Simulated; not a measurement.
# C3H5BO: single points with varied inputs

Aim: run C3H5BO under a spread of inputs, and see what each costs and gives.

Method: the settings change from run to run; program: unnamed code, Gaussian basis.

## 1. The geometry

The structure was relaxed beforehand with PBE0-D4 in a triple-zeta def2 set.

SMILES `C#CBCO`, 10 atoms, charge 0, spin multiplicity 1.

Atoms are counted from 1 here; the program's logs count them from 0.

Bond lengths: C1–C2 1.209 Å, C1–H6 1.066 Å, C2–B3 1.511 Å, B3–C4 1.553 Å, B3–H7 1.195 Å, C4–O5 1.408 Å, C4–H8 1.104 Å, C4–H9 1.104 Å, O5–H10 0.962 Å. Angles: C2–C1–H6 178.4°, C1–C2–B3 176.1°, C2–B3–C4 120.0°, C2–B3–H7 120.5°, C4–B3–H7 119.4°, B3–C4–O5 118.8°, B3–C4–H8 107.0°, B3–C4–H9 107.0°, O5–C4–H8 109.7°, O5–C4–H9 109.7°, H8–C4–H9 103.5°, C4–O5–H10 108.2°.

## 2. rPW86-PBE/6-31G*

Options: D3(BJ) dispersion.

Input file in.yaml:

```yaml
crystal:
  periodic: [false, false, false]
  atoms:
    - {symbol: C, position_ang: [-2.091856, -0.300411, 1.070671]}
    - {symbol: C, position_ang: [-1.247915, 0.212365, 0.373235]}
    - {symbol: B, position_ang: [-0.129947, 0.776750, -0.472695]}
    - {symbol: C, position_ang: [1.237382, 0.044499, -0.542810]}
    - {symbol: O, position_ang: [1.409552, -1.144942, 0.191452]}
    - {symbol: H, position_ang: [-2.855086, -0.730508, 1.678504]}
    - {symbol: H, position_ang: [-0.287684, 1.786496, -1.091903]}
    - {symbol: H, position_ang: [1.448280, -0.143056, -1.610545]}
    - {symbol: H, position_ang: [2.010612, 0.777513, -0.251867]}
    - {symbol: H, position_ang: [0.589661, -1.329904, 0.659056]}
basis:
  gaussian: {orbitals: "6-31G*"}
hamiltonian: {xc: {name: rPW86-PBE}, dispersion: d3bj}
output: {forces: true}
```

Started as:

```console
dft run in.yaml --threads 2 --pin off --events-out ev --progress --plain --max-ram 4352MiB
```

Output:

```text
Functional definition: rPW86-PBE
  name "rPW86-PBE"
  cite "Murray, Lee & Langreth, J. Chem. Theory Comput. 5, 2754 (2009) doi:10.1021/ct900365q"
  cite "Perdew, Burke & Ernzerhof, Phys. Rev. Lett. 77, 3865 (1996) doi:10.1103/PhysRevLett.77.3865"
  parent pbe
  exchange = rpw86_x
  correlation = pbe_c
989 factors; their error is unknown
mean field evaluation 1: about -5917.1092 eV, gradient 6.3e1 eV
mean field evaluation 2: about -5860.6853 eV, gradient 1.4e2 eV
mean field evaluation 4: about -5925.4422 eV, gradient 1.5e1 eV
mean field evaluation 8: about -5926.0808 eV, gradient 3.8e-1 eV
mean field evaluation 16: about -5926.0140 eV, gradient 1.3e-3 eV
mean field -5926.01399706 eV, -217.7769975952 hartree, gradient 3.2e-5 eV, S^2 0.000000; 0 other end points of the search recorded, 0 dependent functions left out
the calculation of the forces begins
reference -5926.01407329 eV, -217.7770003967 hartree; 18, 18 occupied and 67, 67 virtual orbitals, 989 factors
Total energy: -5926.19243537 eV, -217.7835550824 hartree
Atom 0 at    -2.091856    -0.300411     1.070671 Å, force    -1.103132    -0.705132     0.935122 eV/Å
Atom 1 at    -1.247915     0.212365     0.373235 Å, force     1.187236     0.773509    -1.015877 eV/Å
Atom 2 at    -0.129947     0.776750    -0.472695 Å, force    -0.248397     0.139024     0.007497 eV/Å
Atom 3 at     1.237382     0.044499    -0.542810 Å, force    -0.150007     0.223600    -0.089049 eV/Å
Atom 4 at     1.409552    -1.144942     0.191452 Å, force     0.929969    -0.582738     0.007021 eV/Å
Atom 5 at    -2.855086    -0.730508     1.678504 Å, force    -0.181589    -0.093459     0.138693 eV/Å
Atom 6 at    -0.287684     1.786496    -1.091903 Å, force    -0.012721     0.128955    -0.081730 eV/Å
Atom 7 at     1.448280    -0.143056    -1.610545 Å, force     0.080547    -0.010136    -0.316913 eV/Å
Atom 8 at     2.010612     0.777513    -0.251867 Å, force     0.228202     0.231815     0.039337 eV/Å
Atom 9 at     0.589661    -1.329904     0.659056 Å, force    -0.730108    -0.105439     0.375898 eV/Å
Dipole moment:    -0.362054     0.055236     0.113408 e Å
```

It took 3.4 s on 2 threads of Arm Neoverse V1, shared host.

Largest force 1.744 eV/Å, dipole 1.84 D.

## 3. SVWN5/pcseg-2

Changes to in.yaml since step 2:

```diff
@@ -14,4 +14,3 @@
 basis:
-  gaussian: {orbitals: "6-31G*"}
-hamiltonian: {xc: {name: rPW86-PBE}, dispersion: d3bj}
-output: {forces: true}
+  gaussian: {orbitals: pcseg-2}
+hamiltonian: {xc: {name: SVWN5}}
```

Launched as before.

Output:

```text
Functional definition: SVWN5
  name "SVWN5"
  cite "Dirac, Proc. Camb. Phil. Soc. 26, 376 (1930) doi:10.1017/S0305004100016108"
  cite "Slater, Phys. Rev. 81, 385 (1951) doi:10.1103/PhysRev.81.385"
  cite "Vosko, Wilk & Nusair, Can. J. Phys. 58, 1200 (1980) doi:10.1139/p80-159"
  exchange = slater_x
  correlation = vwn5_c
1072 factors; their error is unknown
mean field evaluation 1: about -5849.9761 eV, gradient 7.8e1 eV
mean field evaluation 2: about -5797.9421 eV, gradient 1.6e2 eV
mean field evaluation 4: about -5863.5325 eV, gradient 9.5e0 eV
mean field evaluation 8: about -5863.8000 eV, gradient 2.1e-1 eV
mean field evaluation 16: about -5863.7216 eV, gradient 5.2e-4 eV
mean field -5863.72155000 eV, -215.4877923894 hartree, gradient 1.6e-5 eV, S^2 0.000000; 0 other end points of the search recorded, 0 dependent functions left out
reference -5863.72159673 eV, -215.4877941066 hartree; 18, 18 occupied and 202, 202 virtual orbitals, 1072 factors
Total energy: -5863.72159673 eV, -215.4877941066 hartree
```

Run time: 1.6 s. Hardware: 2 threads of Arm Neoverse V1, shared host.

## 4. wPBEh/def2-TZVP

Changes to in.yaml since step 3:

```diff
@@ -14,3 +14,3 @@
 basis:
-  gaussian: {orbitals: pcseg-2}
-hamiltonian: {xc: {name: SVWN5}}
+  gaussian: {orbitals: def2-TZVP}
+hamiltonian: {xc: {name: wPBEh}}
```

The command is unchanged.

Output:

```text
Functional definition: wPBEh
  name "wPBEh"
  cite "Heyd, Scuseria & Ernzerhof, J. Chem. Phys. 118, 8207 (2003) doi:10.1063/1.1564060"
  cite "Krukau, Vydrov, Izmaylov & Scuseria, J. Chem. Phys. 125, 224106 (2006) doi:10.1063/1.2404663"
  cite "Heyd & Scuseria, J. Chem. Phys. 120, 7274 (2004) doi:10.1063/1.1668634"
  cite "Ernzerhof & Perdew, J. Chem. Phys. 109, 3313 (1998) doi:10.1063/1.476928"
  cite "Perdew, Burke & Ernzerhof, Phys. Rev. Lett. 77, 3865 (1996) doi:10.1103/PhysRevLett.77.3865"
  parent pbe
  parameter a = 0.25
  parameter omega = 0.11/bohr
  exchange = wpbe_x - a*pbe_x_sr(omega) + a*exact_x_sr(omega)
  correlation = pbe_c
1080 factors; their error is unknown
87 factors; integrals over basis functions are off by at most 3.7e-7 eV
mean field evaluation 1: about -5900.7663 eV, gradient 6.2e1 eV
mean field evaluation 2: about -5895.6768 eV, gradient 7.9e1 eV
mean field evaluation 4: about -5909.0315 eV, gradient 7.7e0 eV
mean field evaluation 8: about -5909.1715 eV, gradient 5.2e-1 eV
mean field evaluation 16: about -5909.1719 eV, gradient 6.0e-5 eV
mean field -5909.17185309 eV, -217.1580602206 hartree, gradient 6.0e-5 eV, S^2 0.000000; 0 other end points of the search recorded, 0 dependent functions left out
reference -5909.17189478 eV, -217.1580617526 hartree; 18, 18 occupied and 167, 167 virtual orbitals, 1080 factors
Total energy: -5909.17189478 eV, -217.1580617526 hartree
```

Run time: 2.9 s. Hardware: 2 threads of Arm Neoverse V1, shared host.

## 5. r2SCAN0/def2-SVPD

Set apart from the defaults: coordinates scaled by 0.92, D4 dispersion.

Input file in.yaml:

```yaml
crystal:
  periodic: [false, false, false]
  atoms:
    - {symbol: C, position_ang: [-1.924507, -0.276378, 0.985018]}
    - {symbol: C, position_ang: [-1.148082, 0.195375, 0.343376]}
    - {symbol: B, position_ang: [-0.119551, 0.714610, -0.434879]}
    - {symbol: C, position_ang: [1.138391, 0.040939, -0.499385]}
    - {symbol: O, position_ang: [1.296788, -1.053346, 0.176136]}
    - {symbol: H, position_ang: [-2.626679, -0.672068, 1.544224]}
    - {symbol: H, position_ang: [-0.264670, 1.643576, -1.004551]}
    - {symbol: H, position_ang: [1.332418, -0.131611, -1.481702]}
    - {symbol: H, position_ang: [1.849763, 0.715312, -0.231717]}
    - {symbol: H, position_ang: [0.542488, -1.223511, 0.606331]}
basis:
  gaussian: {orbitals: def2-SVPD}
hamiltonian: {xc: {name: r2SCAN0}, dispersion: d4}
```

Launched as before.

Output:

```text
Functional definition: r2SCAN0
  name "r2SCAN0"
  cite "Bursch, Neugebauer, Ehlert & Grimme, J. Chem. Phys. 156, 134105 (2022) doi:10.1063/5.0086040"
  cite "Furness, Kaplan, Ning, Perdew & Sun, J. Phys. Chem. Lett. 11, 8208 (2020) doi:10.1021/acs.jpclett.0c02405"
  cite "Furness, Kaplan, Ning, Perdew & Sun, J. Phys. Chem. Lett. 11, 9248 (2020) doi:10.1021/acs.jpclett.0c03077"
  parent r2scan
  parameter a = 0.25
  parameter k0 = 0.174
  parameter k1 = 0.065
  parameter a1 = 4.9479
  exchange = (1 - a)*r2scan_x(k0 = k0, k1 = k1, a1 = a1) + a*exact_x
  correlation = r2scan_c
1171 factors; their error is unknown
mean field evaluation 1: about -5895.6851 eV, gradient 5.6e1 eV
mean field evaluation 2: about -5895.5117 eV, gradient 5.9e1 eV
mean field evaluation 4: about -5902.6697 eV, gradient 3.3e0 eV
mean field evaluation 8: about -5902.6952 eV, gradient 2.9e-1 eV
mean field evaluation 16: about -5902.6893 eV, gradient 5.1e-5 eV
mean field -5902.68931919 eV, -216.9198314937 hartree, gradient 5.1e-5 eV, S^2 0.000000; 0 other end points of the search recorded, 0 dependent functions left out
reference -5902.68933149 eV, -216.9198319457 hartree; 18, 18 occupied and 125, 125 virtual orbitals, 1171 factors
Total energy: -5902.73963890 eV, -216.9216807089 hartree
```

Run time: 4.1 s. Hardware: 2 threads of Arm Neoverse V1, shared host.

## 6. B3LYP/x2c-TZVPPall

Options: charge +1, multiplicity 2, coordinates scaled by 0.92, D3(BJ) with three-body dispersion, relativity set to none.

Changes to in.yaml since step 5:

```diff
@@ -14,3 +14,5 @@
 basis:
-  gaussian: {orbitals: def2-SVPD}
-hamiltonian: {xc: {name: r2SCAN0}, dispersion: d4}
+  gaussian: {orbitals: x2c-TZVPPall}
+total_charge: 1
+magnetization: {spin_polarized: true, initial_magnetization: 1}
+hamiltonian: {xc: {name: B3LYP}, dispersion: d3bjatm, pseudopotentials: {relativity: none}}
```

The command is unchanged.

Output:

```text
Functional definition: B3LYP
  name "B3LYP"
  cite "Stephens, Devlin, Chabalowski & Frisch, J. Phys. Chem. 98, 11623 (1994) doi:10.1021/j100096a001"
  cite "Becke, Phys. Rev. A 38, 3098 (1988) doi:10.1103/PhysRevA.38.3098"
  cite "Lee, Yang & Parr, Phys. Rev. B 37, 785 (1988) doi:10.1103/PhysRevB.37.785"
  cite "Vosko, Wilk & Nusair, Can. J. Phys. 58, 1200 (1980) doi:10.1139/p80-159"
  parameter a0 = 0.2
  parameter ax = 0.72
  parameter ac = 0.81
  exchange = (1 - a0 - ax)*slater_x + ax*b88_x + a0*exact_x
  correlation = (1 - ac)*vwn_rpa_c + ac*lyp_c
1156 factors; their error is unknown
mean field evaluation 1: about -5885.4411 eV, gradient 6.7e1 eV
mean field evaluation 2: about -5800.6730 eV, gradient 1.3e2 eV
mean field evaluation 4: about -5902.0432 eV, gradient 1.4e1 eV
mean field evaluation 8: about -5903.2893 eV, gradient 1.9e0 eV
mean field evaluation 16: about -5903.4438 eV, gradient 3.4e0 eV
mean field evaluation 32: about -5903.4748 eV, gradient 3.0e0 eV
mean field -5903.52295851 eV, -216.9504671736 hartree, gradient 1.6e-5 eV, S^2 0.755055; 5 other end points of the search recorded, 0 dependent functions left out
reference -5903.52320031 eV, -216.9504760595 hartree; 18, 17 occupied and 207, 208 virtual orbitals, 1156 factors
WARN: the results are in doubt because the basis set is contracted for relativity, which is off
Total energy: -5903.84925008 eV, -216.9624581678 hartree
In doubt: the basis set is contracted for relativity, which is off
```

Run time: 24 s. Hardware: 2 threads of Arm Neoverse V1, shared host; peak memory 0.58 GiB.

⟨S²⟩ 0.755. The log holds a warning on this run.

(Part 1 of 2 ends here.)
